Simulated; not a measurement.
# Ba: a listed cell, distorted in several ways, part 2 of 2

Aim: see how energy, forces, stress and gap of Ba answer to moves of single atoms, swapped elements, distortions that keep the symmetry. Nothing is relaxed unless a step says so.

DFT PBEsol, scalar-relativistic, plane waves, PAW. Earlier steps stand in the parts before.

## (6) Substitution of an element, cell strained: Ba → Be, first probe

What differs from the listed cell: Be takes all sites of Ba, and lengths are scaled by 0.668 as a first guess of the size; strain xx, yy, zz, yz, xz, xy = +3.7, +3.7, -5.3, +0.0, +0.0, +0.0 %; atoms moved by 0.25 Å root mean square, at most 0.25 Å.

File input.yaml:

```yaml
crystal:
  lattice:
    - [-2.8600493355, 2.8600493355, 2.4255833456]
    - [2.8600493355, -2.8600493355, 2.4255833456]
    - [2.8600493355, 2.8600493355, -2.4255833456]
  atoms:
    - { symbol: Be, position: [0.8395374576, 0.6604625424, 0.5] }
    - { symbol: Be, position: [0.1604625424, 0.3395374576, 0.5] }
    - { symbol: Be, position: [0.3395374576, 0.8395374576, 0.1790749152] }
    - { symbol: Be, position: [0.6604625424, 0.1604625424, 0.8209250848] }
basis:
  ecutwfc: 420
kpoints:
  mp_grid: { grid: [6, 6, 6] }
hamiltonian:
  xc: pbesol
scf:
  occupations: { method: gaussian, width: 0.1 }
output:
  forces: true
  stress: true
  eigenvalues: true
```

On the command line:

```sh
> dft run input.yaml --threads 1 --pin off --max-ram 1331MiB --backend cpu --events-out ev --progress --plain --runs-dir out
```

Standard output, cut to the lines that bear on the results:

```text
Warning: RAYON_NUM_THREADS=1 ignored (pool sized by the plan → 1); use --threads N
[...]
Pseudopotentials: kind: paw
Pseudopotential: Be, paw, valence charge 2, recommended cutoff 420 eV (normal), Be.paw
Functional definition: PBEsol
[...]
Crystal: 4 atoms, lattice volume = 79.364 Å³
Basis set: ecut = 420 eV, 1561 PW (Γ), exchange–correlation on 64×64×64 points (8 copies of the dense FFT grid, shifted against one another)
Bands: 8, of which v1, the nominal top of the filled ones, is band 4 counted from 1 (3 counted from 0)
Symmetry: 16 space group operations
Space group: I4/mcm (ITA 140), of the structure as read, at distance tolerance 4.3e-5 Å
k-points: 30 of 216
[...]
SCF iter   1: F=—  HF=-355.081634 eV  |F-HF|=—  |Δ(HF+E_count)|=         —  Δρ=1.79e-3  dr2=2.83e-3  ethr=1.77e-3  ⟨swp⟩=4.6  Hψ=1729  notcnv=0
[...]
SCF iter   6: F=-355.081075 eV  HF=-355.081075 eV  |F-HF|=1.71e-12  |Δ(HF+E_count)|=  4.24e-10  Δρ=1.10e-7  dr2=9.26e-12  ethr=5.55e-11  ⟨swp⟩=1.4  Hψ=740  notcnv=0
[...]
SCF converged after 6 iterations
Free energy (F): -355.081075 eV
[...]
E sigma→0 (E₀):  -355.078185 eV
Entropy (-TS):   -0.005780 eV (-1.445 meV/atom)
Fermi energy:    1.490699 eV
[...]
--- Forces (eV/Å), atoms counted from 1 ---
  atom   1  Be    -0.18776777     0.18776777    -0.00000000
  atom   2  Be     0.18776777    -0.18776777    -0.00000000
  atom   3  Be     0.18776777     0.18776777     0.00000000
  atom   4  Be    -0.18776777    -0.18776777     0.00000000
[...]
--- Stress (GPa, compression-positive) ---
      -20.735083      -0.000000       0.000000
       -0.000000     -20.735083       0.000000
        0.000000       0.000000     -23.838556
  P = ⅓ Tr σ = -21.7696 GPa (-217.696 kbar)
--- Band table (eV; the first three rows and the last of 30) ---
  k-point 0: bands = ["-5.1743", "1.7052", "2.3633", "2.3633", "2.9989", "3.1925", "3.1925", "3.4451"]
[...]
```

Run time: 0.98 s. Hardware: 1 thread of an x86-64 CPU, shared host; peak memory 0.45 GiB.

## (7) One element swapped, cell strained: Ba → Be

Edit input.yaml of step 6 so:

```diff
@@ -13,3 +13,3 @@
 kpoints:
-  mp_grid: { grid: [6, 6, 6] }
+  mp_grid: { grid: [12, 12, 12] }
 hamiltonian:
```

On the command line:

```sh
> dft run input.yaml --threads 1 --pin off --max-ram 1331MiB --backend cpu --events-out ev --progress --plain --runs-dir out
```

Standard output, cut to the lines that bear on the results:

```text
Warning: RAYON_NUM_THREADS=1 ignored (pool sized by the plan → 1); use --threads N
[...]
[... 3 set-up lines as earlier in the session ...]
[...]
Crystal: 4 atoms, lattice volume = 79.364 Å³
Basis set: ecut = 420 eV, 1561 PW (Γ), exchange–correlation on 64×64×64 points (8 copies of the dense FFT grid, shifted against one another)
Bands: 8, of which v1, the nominal top of the filled ones, is band 4 counted from 1 (3 counted from 0)
[... 2 set-up lines as earlier in the session ...]
k-points: 163 of 1728
[...]
SCF iter   1: F=—  HF=-355.090754 eV  |F-HF|=—  |Δ(HF+E_count)|=         —  Δρ=1.59e-3  dr2=2.00e-3  ethr=1.77e-3  ⟨swp⟩=4.7  Hψ=9429  notcnv=0
[...]
SCF iter   6: F=-355.090368 eV  HF=-355.090368 eV  |F-HF|=3.66e-11  |Δ(HF+E_count)|=   1.58e-9  Δρ=5.68e-7  dr2=2.60e-10  ethr=7.35e-10  ⟨swp⟩=2.1  Hψ=4422  notcnv=0
[...]
SCF converged after 6 iterations
Free energy (F): -355.090368 eV
[...]
E sigma→0 (E₀):  -355.088209 eV
Entropy (-TS):   -0.004318 eV (-1.080 meV/atom)
Fermi energy:    1.568429 eV
[...]
--- Forces (eV/Å), atoms counted from 1 ---
  atom   1  Be    -0.19830480     0.19830480    -0.00000000
  atom   2  Be     0.19830480    -0.19830480    -0.00000000
  atom   3  Be     0.19830480     0.19830480     0.00000000
  atom   4  Be    -0.19830480    -0.19830480     0.00000000
[...]
--- Stress (GPa, compression-positive) ---
      -20.546488      -0.000000       0.000000
       -0.000000     -20.546488       0.000000
        0.000000      -0.000000     -24.022753
  P = ⅓ Tr σ = -21.7052 GPa (-217.052 kbar)
--- Band table (eV; the first three rows and the last of 163) ---
  k-point 0: bands = ["-5.1743", "1.7042", "2.3632", "2.3632", "3.0018", "3.1896", "3.1896", "3.4470"]
[...]
```

Wall time 3.8 s (1 thread of an x86-64 CPU, shared host); peak memory 0.52 GiB.

## (8) Substitution of an element, cell strained: Ba → Be, first probe

What differs from the listed cell: Be takes all sites of Ba, and lengths are scaled by 0.668 as a first guess of the size; strain xx, yy, zz, yz, xz, xy = +2.0, +2.0, +2.0, +0.0, +0.0, +0.0 %.

File input.yaml:

```yaml
crystal:
  lattice:
    - [-2.8140249822, 2.8140249822, 2.6134736089]
    - [2.8140249822, -2.8140249822, 2.6134736089]
    - [2.8140249822, 2.8140249822, -2.6134736089]
  atoms:
    - { symbol: Be, position: [0.81814211, 0.68185789, 0.5] }
    - { symbol: Be, position: [0.18185789, 0.31814211, 0.5] }
    - { symbol: Be, position: [0.31814211, 0.81814211, 0.13628422] }
    - { symbol: Be, position: [0.68185789, 0.18185789, 0.86371578] }
basis:
  ecutwfc: 420
kpoints:
  mp_grid: { grid: [6, 6, 6] }
hamiltonian:
  xc: pbesol
scf:
  occupations: { method: gaussian, width: 0.1 }
output:
  forces: true
  stress: true
  eigenvalues: true
```

On the command line:

```sh
> dft run input.yaml --threads 1 --pin off --max-ram 1331MiB --backend cpu --events-out ev --progress --plain --runs-dir out
```

Standard output, cut to the lines that bear on the results:

```text
[...]
SCF converged after 6 iterations
Free energy (F): -354.377957 eV
[...]
E sigma→0 (E₀):  -354.373782 eV
Entropy (-TS):   -0.008349 eV (-2.087 meV/atom)
Fermi energy:    1.214460 eV
[...]
--- Forces (eV/Å), atoms counted from 1 ---
  atom   1  Be    -0.22875184     0.22875184    -0.00000000
  atom   2  Be     0.22875184    -0.22875184     0.00000000
  atom   3  Be     0.22875184     0.22875184    -0.00000000
  atom   4  Be    -0.22875184    -0.22875184     0.00000000
[...]
--- Stress (GPa, compression-positive) ---
      -19.504412       0.000000      -0.000000
        0.000000     -19.504412       0.000000
       -0.000000       0.000000     -20.922532
  P = ⅓ Tr σ = -19.9771 GPa (-199.771 kbar)
--- Band table (eV; the first three rows and the last of 30) ---
  k-point 0: bands = ["-5.1411", "1.6795", "2.2022", "2.2022", "2.5587", "2.5587", "3.2957", "3.4838"]
[...]
```

It took 1 s on 1 thread of an x86-64 CPU, shared host; peak memory 0.44 GiB.

## (9) Substitution of an element, cell strained: Ba → Be

Edit input.yaml of step 8 so:

```diff
@@ -13,3 +13,3 @@
 kpoints:
-  mp_grid: { grid: [6, 6, 6] }
+  mp_grid: { grid: [12, 12, 12] }
 hamiltonian:
```

On the command line:

```sh
> dft run input.yaml --threads 1 --pin off --max-ram 1331MiB --backend cpu --events-out ev --progress --plain --runs-dir out
```

Standard output, cut to the lines that bear on the results:

```text
Warning: RAYON_NUM_THREADS=1 ignored (pool sized by the plan → 1); use --threads N
[...]
[... 3 set-up lines as earlier in the session ...]
[...]
Crystal: 4 atoms, lattice volume = 82.782 Å³
Basis set: ecut = 420 eV, 1609 PW (Γ), exchange–correlation on 64×64×64 points (8 copies of the dense FFT grid, shifted against one another)
Bands: 8, of which v1, the nominal top of the filled ones, is band 4 counted from 1 (3 counted from 0)
[... 1 set-up line as earlier in the session ...]
Space group: I4/mcm (ITA 140), of the structure as read, at distance tolerance 4.4e-5 Å
k-points: 163 of 1728
[...]
SCF iter   1: F=—  HF=-354.380446 eV  |F-HF|=—  |Δ(HF+E_count)|=         —  Δρ=2.32e-3  dr2=5.04e-3  ethr=1.77e-3  ⟨swp⟩=4.7  Hψ=9330  notcnv=0
[...]
SCF iter   6: F=-354.379289 eV  HF=-354.379289 eV  |F-HF|=3.59e-11  |Δ(HF+E_count)|=   5.32e-9  Δρ=5.51e-7  dr2=2.31e-10  ethr=3.99e-10  ⟨swp⟩=2.0  Hψ=4242  notcnv=0
[...]
SCF converged after 6 iterations
Free energy (F): -354.379289 eV
[...]
E sigma→0 (E₀):  -354.375662 eV
Entropy (-TS):   -0.007253 eV (-1.813 meV/atom)
Fermi energy:    1.233402 eV
[...]
--- Forces (eV/Å), atoms counted from 1 ---
  atom   1  Be    -0.23416614     0.23416614    -0.00000000
  atom   2  Be     0.23416614    -0.23416614     0.00000000
  atom   3  Be     0.23416614     0.23416614    -0.00000000
  atom   4  Be    -0.23416614    -0.23416614    -0.00000000
[...]
--- Stress (GPa, compression-positive) ---
      -19.821672      -0.000000      -0.000000
       -0.000000     -19.821672       0.000000
       -0.000000       0.000000     -20.214695
  P = ⅓ Tr σ = -19.9527 GPa (-199.527 kbar)
--- Band table (eV; the first three rows and the last of 163) ---
  k-point 0: bands = ["-5.1409", "1.6808", "2.2020", "2.2020", "2.5573", "2.5573", "3.2939", "3.4846"]
[...]
```

Run time: 4 s. Hardware: 1 thread of an x86-64 CPU, shared host; peak memory 0.53 GiB.

## (10) All points side by side

What follows sums up all 2 parts.

| step | case | energy (meV/atom) | pressure (GPa) | largest force (eV/Å) | gap on the mesh (eV) |
| --- | --- | --- | --- | --- | --- |
| 2 | a change within the space group | +0.0 | -1.3 | 0.04 | 0.00 |
| 3 | one atom moved | -49.9 | -0.8 | 0.32 | 0.00 |
| 5 | substitution of an element, cell strained: Ba → Be | n/a | -22.4 | 0.44 | 0.00 |
| 7 | one element swapped, cell strained: Ba → Be | n/a | -21.7 | 0.28 | 0.00 |
| 9 | substitution of an element, cell strained: Ba → Be | n/a | -20.0 | 0.33 | 0.00 |

Energies are counted from step 2, with the smearing taken to zero. Other atoms or functionals have another zero of energy (n/a). A gap of 0.00 means none on the mesh at this level.

**Reading.** Among the distorted cells of the listed formula and level the largest force, 0.32 eV/Å, acts on Ba3 in step 3. The distorted cells of the listed formula and level show no gap on the mesh.
